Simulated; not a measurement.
# F on a two-dimensional sheet of MoS₂: a line through an energy map

How does the energy of F on a two-dimensional sheet of MoS₂ (3 atoms of substrate and one adsorbate in a 1 × 1 cell) vary with height of F4 above the plane of S3, at position of F4 along the long diagonal of the hexagonal surface cell, from above S3 = 1.21 Å?

The COD entry's cell or inner coordinates are ideal or old and differ from later refinements, so a difference from it is no clean test against experiment.

Program: an electronic-structure code. Level of theory: DFT PBE+D3(BJ), scalar-relativistic, plane waves, PAW. These are calculated values, not measurements.

31 further runs of the same task are left out: 31 set aside as unsound or not needed. Runs told in other sessions of the task aren't counted.

**1. The starting structure**

Symmetry: Cm, No. 8, monoclinic system. Conventional cell: a = 5.429 Å, b = 3.135 Å, c = 20.219 Å, α = 90.00°, β = 90.00°, γ = 90.00°. S (site symmetry m) is surrounded by 3 Mo at 2.42 Å. Mo (site symmetry m) has 6 S at 2.42 Å in its first shell of neighbours. S (site symmetry m) is surrounded by 3 F at 1.74 to 2.51 Å and 3 Mo at 2.42 Å. Around F (site symmetry m) lie 1 S at 1.74 Å.

Coordinates:

```
CELL_PARAMETERS angstrom
3.13466 0.00000 0.00000
-1.56733 2.71469 0.00000
0.00000 0.00000 20.21879
ATOMIC_POSITIONS crystal
S 0.00000 0.00000 0.19784
Mo 0.66667 0.33333 0.27743
S 0.33333 0.66667 0.35703
F 0.55556 0.44444 0.41886
```

This is the geometry of the first run shown, built on a cell relaxed beforehand with the same method.

**2. What is varied**

Atoms count from 1 in the order of the input.

F is moved along a line over the surface and along the normal, above a rigid substrate.

- position of F4 along the long diagonal of the hexagonal surface cell, from above S3: 9 values from 0.00 to 4.83 Å, periodic
- height of F4 above the plane of S3: 8 values from −0.30 to 3.37 Å

Nothing else is relaxed. Points are written as (first, second).

**3. The run at (1.21 Å, 1.25 Å)**

The cell repeats along c, and a dipole correction in the vacuum removes the field between the copies.

File input.yaml:

```yaml
crystal:
  lattice:
    - [3.134659264, 0.0, 0.0]
    - [-1.567329632, 2.7146945548, 0.0]
    - [0.0, 0.0, 20.2187883375]
  atoms:
    - { symbol: S, position: [0.0, 0.0, 0.1978357918] }
    - { symbol: Mo, position: [0.6666666667, 0.3333333333, 0.2774347342] }
    - { symbol: S, position: [0.3333333333, 0.6666666667, 0.3570336766] }
    - { symbol: F, position: [0.5555555556, 0.4444444444, 0.4188573616], spin: 1.0 }
basis:
  ecutwfc: 420
kpoints:
  mp_grid: { grid: [9, 9, 1] }
hamiltonian:
  xc: pbe
  pseudopotentials: { kind: paw, paw: { folder: soft_1 } }
  dispersion: d3bj
scf:
  occupations: { method: gaussian, width: 0.1 }
output:
  forces: true
  eigenvalues: true
  populations: true
  write_density: true
  write_potential: true
  elf: true
  volumetric_format: npy
magnetization:
  spin_polarized: true
efield:
  axis: 3
  dipole_correction: true
  ramp_width: 0.04
```

The run is started by

```console
$ dft run input.yaml --threads 1 --pin off --max-ram 3072MiB --backend cpu --events-out ev --progress --plain --runs-dir out
```

What it wrote:

```text
Warning: RAYON_NUM_THREADS=1 ignored (pool sized by the plan → 1); use --threads N
Engine: dft, x86_64-unknown-linux-gnu
Pseudopotentials: kind: paw
Pseudopotential: S, paw, valence charge 6, recommended cutoff 420 eV (normal), <dir>
Pseudopotential: Mo, paw, valence charge 14, recommended cutoff 420 eV (normal), <dir>
Pseudopotential: F, paw, valence charge 7, recommended cutoff 420 eV (normal), <dir>
Functional definition: PBE
  parameter kappa = 0.804
  parameter beta = 0.06672455060314922
  exchange = pbe_x(kappa = kappa, mu = beta*pi^2/3)
  correlation = pbe_c(beta = beta)
Crystal: 4 atoms, lattice volume = 172.055 Å³
Basis set: ecut = 420 eV, 3331 PW (Γ), exchange–correlation on 48×48×288 points (8 copies of the dense FFT grid, shifted against one another)
Bands: 21, of which v1, the nominal top of the filled ones, is band 17 counted from 1 (16 counted from 0)
Symmetry: 2 space group operations
k-points: 25 of 81 (time reversal used)
Non-local potential: S, projectors of the file, l = 0: 2, l = 1: 2, l = 2: 1
Non-local potential: Mo, projectors of the file, l = 0: 3, l = 1: 2, l = 2: 2, l = 3: 1
Non-local potential: F, projectors of the file, l = 0: 2, l = 1: 2, l = 2: 1
PAW form: soft (Blöchl's): semilocal exchange-correlation on the pseudo side does not see the compensation charge
PAW one-centre angular grid: S, 110 points (default); XC on 64 Gauss nodes
PAW one-centre angular grid: Mo, 590 points (default); XC on 64 Gauss nodes
PAW one-centre angular grid: F, 110 points (default); XC on 64 Gauss nodes
Initial density: superposition of atomic densities (neutral atoms: chi_scale 0, normalization atom)
Starting moments: Σ|m| = 1 μB on 1 of 4 sites
Initial wavefunctions: pseudopotential atomic-orbital guess
Functional: x = pbe(κ = 0.804, μ = 0.2195149727645171), c = pbe(β = 0.06672455060314922)
SCF iter   1: F=—  HF=-7569.415035 eV  |F-HF|=—  |Δ(HF+E_count)|=         —  Δρ=4.50e-2 (↑2.97e-2 ↓4.50e-2)  dr2=7.17e0  dr2_m=1.04e0  M=0.062 μB ∫|m|=0.147 μB  β_m=0.32  ethr=3.10e-3  p=-0.000 e·Å  D=-3.79e-7 V/Å  ΔV_dip=0.00 eV  dr2_dipole=4.51e-3  V_vac-E_F(+/−)=5.49/5.49 eV  ⟨swp⟩=11.7  Hψ=7942  notcnv=0
Mixer restart at iter 1: flushing history
efield: sawtooth ramp at fractional position 0.7883 (placed from the atoms, in the widest stretch of the axis that holds none; the zero of the levels goes with the place), width 0.0400; the density the first Hamiltonian is built on has a dipole p = -0.000 e·Å; the dipole correction subtracts the counter field D = -3.79e-7 V/Å, which shifts the + side's vacuum level by +0.00 eV against the − side's; the planar-averaged density in the ramp window peaks in size at 1.6e-6 e/Å³
preconditioner: auto → LDOS  [metal: Δε(μ)=0.052 eV  Ē_g=8.578 eV  σ=0.100 eV  W_gap=0.28  n_scr=12 (ndim 8)  ℏωp=13.6 eV  f_vac=0.630  D(μ)=1.60/eV (n_scr^D=8)]
spin=Collinear: LDOS preconditioning applied to the charge; magnetization (m = ρ↑ − ρ↓) channel mixes plain (no charge-response kernel on spin).
SCF iter   2: F=—  HF=-7568.918952 eV  |F-HF|=—  |Δ(HF+E_count)|=   4.96e-1  Δρ=2.59e-2 (↑2.02e-2 ↓2.59e-2)  dr2=1.64e0  dr2_m=5.27e-1  M=0.053 μB ∫|m|=0.121 μB  β_m=0.46  ethr=3.10e-3  p=-0.014 e·Å  D=-1.47e-2 V/Å  ΔV_dip=0.30 eV  dr2_dipole=4.76e-3  V_vac-E_F(+/−)=5.65/5.35 eV  ⟨swp⟩=3.7  Hψ=2581  notcnv=0  defer=12
density mixer auto → msr1: a metal under ldos (density of states about μ 0.90 of a free-electron gas's, 12 screened modes)
SCF iter   3: F=—  HF=-7568.983033 eV  |F-HF|=—  |Δ(HF+E_count)|=   6.41e-2  Δρ=9.28e-3 (↑9.28e-3 ↓6.12e-3)  dr2=5.81e-2  dr2_m=7.01e-2  M=0.028 μB ∫|m|=0.062 μB  β_m=0.67  ethr=3.10e-3  p=-0.054 e·Å  D=-5.67e-2 V/Å  ΔV_dip=1.15 eV  dr2_dipole=2.10e-3  V_vac-E_F(+/−)=6.35/5.20 eV  ⟨swp⟩=3.4  Hψ=2205  notcnv=0  defer=12
SCF iter   4: F=—  HF=-7568.977378 eV  |F-HF|=—  |Δ(HF+E_count)|=   5.66e-3  Δρ=1.80e-3 (↑1.80e-3 ↓1.40e-3)  dr2=1.27e-2  dr2_m=2.14e-3  M=0.013 μB ∫|m|=0.023 μB  β_m=0.67  ethr=1.76e-4  p=-0.076 e·Å  D=-8.04e-2 V/Å  ΔV_dip=1.63 eV  dr2_dipole=1.98e-4  V_vac-E_F(+/−)=6.67/5.04 eV  ⟨swp⟩=2.8  Hψ=2525  notcnv=0  defer=9
SCF iter   5: F=—  HF=-7568.976362 eV  |F-HF|=—  |Δ(HF+E_count)|=   1.02e-3  Δρ=5.10e-4 (↑3.70e-4 ↓5.10e-4)  dr2=5.54e-4  dr2_m=1.60e-4  M=0.008 μB ∫|m|=0.012 μB  β_m=0.75  ethr=3.86e-5  p=-0.078 e·Å  D=-8.24e-2 V/Å  ΔV_dip=1.67 eV  dr2_dipole=3.06e-6  V_vac-E_F(+/−)=6.72/5.06 eV  ⟨swp⟩=2.3  Hψ=1653  notcnv=0  defer=9
SCF iter   6: F=—  HF=-7568.976953 eV  |F-HF|=—  |Δ(HF+E_count)|=   5.91e-4  Δρ=1.47e-4 (↑1.37e-4 ↓1.47e-4)  dr2=1.13e-4  dr2_m=1.60e-5  M=0.004 μB ∫|m|=0.006 μB  β_m=0.77  ethr=1.68e-6  p=-0.076 e·Å  D=-8.02e-2 V/Å  ΔV_dip=1.62 eV  dr2_dipole=1.31e-6  V_vac-E_F(+/−)=6.69/5.07 eV  ⟨swp⟩=2.6  Hψ=2263  notcnv=0  defer=9
SCF iter   7: F=—  HF=-7568.977004 eV  |F-HF|=—  |Δ(HF+E_count)|=   5.08e-5  Δρ=5.81e-5 (↑5.05e-5 ↓5.81e-5)  dr2=2.16e-5  dr2_m=2.90e-6  M=0.002 μB ∫|m|=0.003 μB  β_m=0.74  ethr=3.43e-7  p=-0.076 e·Å  D=-7.99e-2 V/Å  ΔV_dip=1.62 eV  dr2_dipole=1.19e-6  V_vac-E_F(+/−)=6.68/5.06 eV  ⟨swp⟩=2.7  Hψ=1937  notcnv=0  defer=9
SCF iter   8: F=—  HF=-7568.977004 eV  |F-HF|=—  |Δ(HF+E_count)|=   1.42e-7  Δρ=2.63e-5 (↑2.03e-5 ↓2.63e-5)  dr2=9.93e-7  dr2_m=7.07e-7  M=0.001 μB ∫|m|=0.002 μB  β_m=0.85  ethr=6.56e-8  p=-0.076 e·Å  D=-7.98e-2 V/Å  ΔV_dip=1.61 eV  dr2_dipole=1.64e-7  V_vac-E_F(+/−)=6.68/5.06 eV  ⟨swp⟩=2.3  Hψ=1635  notcnv=0  defer=9
SCF iter   9: F=—  HF=-7568.977006 eV  |F-HF|=—  |Δ(HF+E_count)|=   2.41e-6  Δρ=8.29e-6 (↑7.84e-6 ↓8.29e-6)  dr2=6.20e-8  dr2_m=8.87e-8  M=0.001 μB ∫|m|=0.001 μB  β_m=0.91  ethr=3.01e-9  p=-0.076 e·Å  D=-7.98e-2 V/Å  ΔV_dip=1.61 eV  dr2_dipole=1.32e-9  V_vac-E_F(+/−)=6.68/5.06 eV  ⟨swp⟩=3.4  Hψ=2447  notcnv=0  defer=9
SCF iter  10: F=—  HF=-7568.977006 eV  |F-HF|=—  |Δ(HF+E_count)|=   3.45e-7  Δρ=4.05e-6 (↑4.05e-6 ↓3.40e-6)  dr2=1.92e-8  dr2_m=1.93e-8  M=0.000 μB ∫|m|=0.000 μB  β_m=0.96  ethr=1.88e-10  p=-0.076 e·Å  D=-7.98e-2 V/Å  ΔV_dip=1.61 eV  dr2_dipole=6.88e-12  V_vac-E_F(+/−)=6.68/5.06 eV  ⟨swp⟩=3.4  Hψ=2542  notcnv=0  defer=9
SCF iter  11: F=—  HF=-7568.977007 eV  |F-HF|=—  |Δ(HF+E_count)|=   7.22e-8  Δρ=1.71e-6 (↑1.36e-6 ↓1.71e-6)  dr2=1.21e-8  dr2_m=9.65e-10  M=0.000 μB ∫|m|=0.000 μB  β_m=0.82  ethr=5.82e-11  p=-0.076 e·Å  D=-7.98e-2 V/Å  ΔV_dip=1.61 eV  dr2_dipole=1.06e-9  V_vac-E_F(+/−)=6.68/5.06 eV  ⟨swp⟩=3.6  Hψ=2608  notcnv=0  defer=9
SCF iter  12: F=—  HF=-7568.977007 eV  |F-HF|=—  |Δ(HF+E_count)|=   4.89e-9  Δρ=2.22e-7 (↑2.22e-7 ↓1.68e-7)  dr2=1.73e-10  dr2_m=2.19e-11  M=-0.000 μB ∫|m|=0.000 μB  β_m=0.85  ethr=3.67e-11  p=-0.076 e·Å  D=-7.98e-2 V/Å  ΔV_dip=1.61 eV  dr2_dipole=7.43e-12  V_vac-E_F(+/−)=6.68/5.06 eV  ⟨swp⟩=2.1  Hψ=1698  notcnv=0  defer=9
SCF iter  13: F=-7568.977007 eV  HF=-7568.977007 eV  |F-HF|=2.31e-10  |Δ(HF+E_count)|=   2.91e-9  Δρ=7.41e-8 (↑5.61e-8 ↓7.41e-8)  dr2=2.66e-11  dr2_m=2.01e-12  M=-0.000 μB ∫|m|=0.000 μB  ethr=1.00e-12  p=-0.076 e·Å  D=-7.98e-2 V/Å  ΔV_dip=1.61 eV  dr2_dipole=5.46e-13  V_vac-E_F(+/−)=6.68/5.06 eV  ⟨swp⟩=8.7  Hψ=7939  notcnv=0
SCF 1 converged in 13 iterations: F = -7568.977007 eV  dr2 = 2.66e-11
WARN: the starting moments were not kept: the SCF closed with an absolute magnetisation of 2.6e-6 μB, where they sum to 1 μB in size (1 site). That is at most 0.1 of that sum. Measured as dr2_m measures the in/out step, that magnetisation stands 1.5e-12 eV from none, at or under the dr2_threshold of 1.0e-7 eV: it is no larger than a step whose dr2_m would equal this threshold. The system may hold no moment; this SCF shows only that its start led to no more than that. To try another start: raise the starting moments (crystal.atoms[].spin, magnetization.per_species, magnetization.initial_magnetization, or on a non-collinear deck that types none of these the spinor_matrix: blocks that start its atoms; where the total moment is fixed, keep their sum and leave initial_magnetization as it is; typed ones take the place of any that the run laid by itself, positive ones on a crystal's lanthanoids without a Hubbard term where scf.initial_density.shell_occupations: [] is typed) or, if the notice of its spin-set hold's release reads "site moments contracting" or "site moments show no strong build", lengthen the hold (scf.mixing.spin_hold: { on: { confirm: 4 } }). Each may lead to a state that holds a moment. A second SCF, from the converged charge density, with the starting moments and any scf.initial_density.shell_occupations laid on it anew, would have followed, and was not run: the deck does not ask for one (magnetization.retry_lost_moments is false, the default). To let it run, set magnetization.retry_lost_moments: true and run the deck again, where that key's refused combinations let it; where memory then withholds it, that run's warning says so.
SCF converged after 13 iterations
Magnetization: -0.0000 μB (16.5000 up, 16.5000 down)
Absolute magnetization: 0.0000 μB (∫|ρ↑−ρ↓|, with the PAW one-centre terms)
Spin contamination: 0.0000 ħ² per cell (⟨S²⟩ above its minimum at these occupations)
Per-site moments (μB) at R_I (Å): [(-1.954598672092525e-7, 0.9990263306834474), (-1.2535810136015624e-7, 0.9990263306809642), (-3.9891923278552263e-7, 0.7166369099341139), (-3.703488828183416e-7, 0.7166369099341139)]
Free energy (F): -7568.977007 eV
Harris-Foulkes:  -7568.977007 eV  (|F-HF|=2.31e-10)
Internal energy: -7568.967021 eV  (E = F + TS)
E sigma→0 (E₀):  -7568.972014 eV
Entropy (-TS):   -0.009985 eV (-2.496 meV/atom)
Fermi energy:    -0.134499 eV
Dipole field:    D = -0.079775 V/Å  (p = -0.075853 e·Å, saw-weighted, corrected)
Work function:   Φ+ = 6.6763 eV   Φ− = 5.0634 eV
Levels:          The Fermi level and band energies are counted from a zero that moves with the ramp; work functions are not
--- Per-component energies (eV) ---
  E_band       = -523.830375
  E_kinetic    = 833.514335
  E_local      = -22475.020298  (includes V_loc(G=0)·N_el)
  E_nonlocal   = 305.070772
  E_hartree    = 10773.964693
  E_xc         = -431.091851
  E_vxc        = -484.146619  (∫ρ·V_xc dr)
  E_paw        = -4633.318306  (= ΣΔE_a)
  E_vpaw       = -251.135951  (= ΣTr[D̂ρ^β])
  E_aug_tail   = 0.000732  (compensation charges beyond the density's cutoff)
  E_efield     = 0.003026  (sawtooth field / dipole correction)
  E_vefield    = -0.042551  (∫n·V_field dr)
  E_ewald      = 8058.993877
  E_disp       = -1.083999  (pairwise vdW)
  E_smearing   = -0.009985  (= −TS)
  E_closure    = 0.000000  (closes the sum)
  Σ components = -7568.977007   (vs F -7568.977007, Δ=0.00e0)
--- Forces (eV/Å), atoms counted from 1 ---
  atom   1  S      0.11312642    -0.06531357     0.40496310
  atom   2  Mo     0.13396203    -0.07734301    -0.99275510
  atom   3  S      0.54567028    -0.31504288    -1.29860871
  atom   4  F     -0.79275888     0.45769955     1.88640282
  max |Σ_I F_I| component: 2.10e-6 eV/Å
--- Band table (eV; the first three rows and the last of 50) ---
  k-point 0 ↑: bands = ["-61.7212", "-35.8668", "-35.6421", "-35.6374", "-24.6867", "-15.0277", "-13.9279", "-7.5235", "-5.7102", "-4.5889", "-4.5784", "-3.7981", "-3.6549", "-2.3749", "-0.9994", "-0.8716", "-0.7892", "-0.3884", "0.8437", "2.9607", "3.7608"]
  k-point 1 ↑: bands = ["-61.7159", "-35.8568", "-35.6900", "-35.6523", "-24.6539", "-14.8484", "-13.8852", "-7.4812", "-5.7380", "-5.0301", "-4.6701", "-3.9290", "-3.4072", "-2.1595", "-1.8775", "-1.2700", "-0.8175", "0.1019", "1.1362", "2.6257", "3.6267"]
  k-point 2 ↑: bands = ["-61.7025", "-35.8343", "-35.8155", "-35.6813", "-24.5697", "-14.3749", "-13.7546", "-7.4878", "-6.1992", "-5.3075", "-4.8273", "-4.0602", "-3.7016", "-2.8955", "-2.0971", "-1.4821", "-0.8232", "0.4901", "1.3592", "2.6520", "3.6771"]
  k-point 24 ↓: bands = ["-61.6770", "-36.0615", "-35.7762", "-35.7335", "-24.3387", "-14.0509", "-13.0077", "-8.1127", "-7.2722", "-6.1251", "-5.5799", "-4.5658", "-3.6403", "-3.0837", "-2.3828", "-1.2896", "0.5432", "1.2927", "2.1047", "3.4548", "4.2882"]
--- Löwdin populations: 4 sites ---
  site symbol       q [e]    m [muB]
     0      S      6.0371    -0.0000
     1     Mo     13.7665    -0.0000
     2      S      5.5139    -0.0000
     3      F      7.3936    -0.0000
  spilling = 0.008758 (of n_electrons = 33.000000)
```

It took 65 s on 1 thread of AMD EPYC, shared host; peak memory 0.53 GiB.

Read from this run: work function 6.68 eV (top face), 5.06 eV (bottom face); dipole along +c -0.076 e·Å per cell.

Plane-averaged electrostatic potential energy of an electron across the slab, counted from the Fermi level:

(z (Å), V (eV)): (0.00, 5.06), (0.28, 5.06), (0.56, 5.06), (0.84, 5.06), (1.12, 5.06), (1.40, 5.05), (1.68, 5.02), (1.97, 4.97), (2.25, 4.85), (2.53, 4.55), (2.81, 3.83), (3.09, 2.07), (3.37, -2.24), (3.93, -9.26), (4.21, -9.37), (4.49, -7.64), (4.77, -6.66), (5.05, -11.26), (5.34, -16.93), (5.62, -19.28), (5.90, -16.77), (6.18, -11.14), (6.46, -6.84), (6.74, -8.08), (7.02, -9.76), (7.30, -9.73), (7.58, -7.87), (7.86, -4.07), (8.14, -3.28), (8.42, -3.19), (8.71, -1.05), (8.99, 2.99), (9.27, 5.91), (9.55, 6.41), (9.83, 6.59), (10.11, 6.65), (10.39, 6.67), (10.95, 6.68), (11.23, 6.68), (11.51, 6.68), (11.79, 6.68), (12.08, 6.68), (12.36, 6.68), (12.64, 6.68), (12.92, 6.68), (13.20, 6.68), (13.48, 6.68), (13.76, 6.68), (14.04, 6.68), (14.32, 6.68)

Site by site:

```
atom  Löwdin electrons
  S1              6.04
 Mo2             13.77
  S3              5.51
  F4              7.39
```

The Löwdin counts miss 0.29 of the 33 electrons, which the atomic orbitals do not span, so they are no charges.

Axes a, b and c in the maps are those of this run's conventional cell (a, b, c = 5.429, 3.135, 20.219 Å).

Density in a lattice plane of the grid's cell (edges 5.43 and 20.22 Å, at 0.000 of the third edge), which holds S and Mo and F.

Values in e/Å³, 12 rows by 6 columns:
```
0.00 0.00 0.00 0.00 0.00 0.00
0.00 0.00 0.00 0.00 0.00 0.00
0.00 0.00 0.00 0.00 0.00 0.00
0.00 0.00 0.00 0.00 0.00 0.00
0.00 0.00 0.00 0.00 0.00 0.00
0.00 0.00 0.00 0.00 0.00 0.00
0.03 0.08 0.26 7.74 2.10 0.03
0.10 0.49 0.99 0.67 0.37 0.22
0.54 0.29 0.13 0.49 4.22 0.64
1.20 0.32 0.04 0.07 0.05 0.34
0.00 0.00 0.00 0.00 0.00 0.00
0.00 0.00 0.00 0.00 0.00 0.00
```
Columns run along the first of these edges and rows up along the second, over one cell in 6 and 12 even steps from the bottom left corner. Atoms in the plane (fractional): S at (0.00, 0.20), Mo at (0.67, 0.28), S at (0.33, 0.36), F at (0.56, 0.42).

ELF in the same plane.

Ten even steps from '0' (0.00) to '9' (0.94):
```
000000
000000
000000
000000
000000
000000
000000
000000
000000
000100
000860
056770
070711
145273
641272
080118
970007
510001
000000
000000
```
Columns run along the first of these edges and rows up along the second, over one cell in 6 and 20 even steps from the bottom left corner. Atoms in the plane (fractional): S at (0.00, 0.20), Mo at (0.67, 0.28), S at (0.33, 0.36), F at (0.56, 0.42).

Both are smooth fields of the valence electrons: close to the nuclei they are not physical.

The highest ELF values outside the cores: 0.95 beside S, off the lines to its neighbours, 1.0 Å from S; 0.86 on the S–Mo line, 0.9 Å from S; 0.85 beside F, off the lines to its neighbours, 0.6 Å from F.

**4. Point (1.21 Å, 1.77 Å)**

input.yaml: that of step 3 with these lines changed.

```diff
@@ -9,3 +9,3 @@
     - { symbol: S, position: [0.3333333333, 0.6666666667, 0.3570336766] }
-    - { symbol: F, position: [0.5555555556, 0.4444444444, 0.4188573616], spin: 1.0 }
+    - { symbol: F, position: [0.5555555556, 0.4444444444, 0.4445760145], spin: 1.0 }
 basis:
@@ -24,6 +24,2 @@
   populations: true
-  write_density: true
-  write_potential: true
-  elf: true
-  volumetric_format: npy
 magnetization:
```

The run is started by

```console
$ dft run input.yaml --threads 1 --pin off --max-ram 3072MiB --backend cpu --events-out ev --progress --plain --runs-dir out
```

What it wrote, cut to the lines that bear on the results:

```text
Warning: RAYON_NUM_THREADS=1 ignored (pool sized by the plan → 1); use --threads N
[...]
Pseudopotentials: kind: paw
Pseudopotential: S, paw, valence charge 6, recommended cutoff 420 eV (normal), <dir>
Pseudopotential: Mo, paw, valence charge 14, recommended cutoff 420 eV (normal), <dir>
Pseudopotential: F, paw, valence charge 7, recommended cutoff 420 eV (normal), <dir>
Functional definition: PBE
[...]
Crystal: 4 atoms, lattice volume = 172.055 Å³
Basis set: ecut = 420 eV, 3331 PW (Γ), exchange–correlation on 48×48×288 points (8 copies of the dense FFT grid, shifted against one another)
Bands: 21, of which v1, the nominal top of the filled ones, is band 17 counted from 1 (16 counted from 0)
Symmetry: 2 space group operations
k-points: 25 of 81 (time reversal used)
[...]
Starting moments: Σ|m| = 1 μB on 1 of 4 sites
[...]
Free energy (F): -7568.835215 eV
[...]
E sigma→0 (E₀):  -7568.828316 eV
Entropy (-TS):   -0.013798 eV (-3.450 meV/atom)
Fermi energy:    -1.516572 eV
Dipole field:    D = -0.235978 V/Å  (p = -0.224376 e·Å, saw-weighted, corrected)
Work function:   Φ+ = 9.8781 eV   Φ− = 5.1070 eV
Levels:          The Fermi level and band energies are counted from a zero that moves with the ramp; work functions are not
[...]
--- Forces (eV/Å), atoms counted from 1 ---
  atom   1  S      0.12806885    -0.07394059     0.27611173
  atom   2  Mo    -0.13470044     0.07776933    -0.17188197
  atom   3  S      0.67878698    -0.39189785     1.31587992
  atom   4  F     -0.67215257     0.38806747    -1.42010904
[...]
--- Band table (eV; the first three rows and the last of 50) ---
[... band rows left out ...]
[...]
--- Löwdin populations: 4 sites ---
  site symbol       q [e]    m [muB]
     0      S      6.0487     0.0104
     1     Mo     13.7224     0.0577
     2      S      5.6345     0.0907
     3      F      7.3374     0.2021
  spilling = 0.007787 (of n_electrons = 33.000000)
```

It took 88 s on 1 thread of AMD EPYC, shared host; peak memory 0.52 GiB.

From the log: work function 9.88 eV (top face), 5.11 eV (bottom face); dipole along +c -0.224 e·Å per cell.

[end of part 1 of 2]
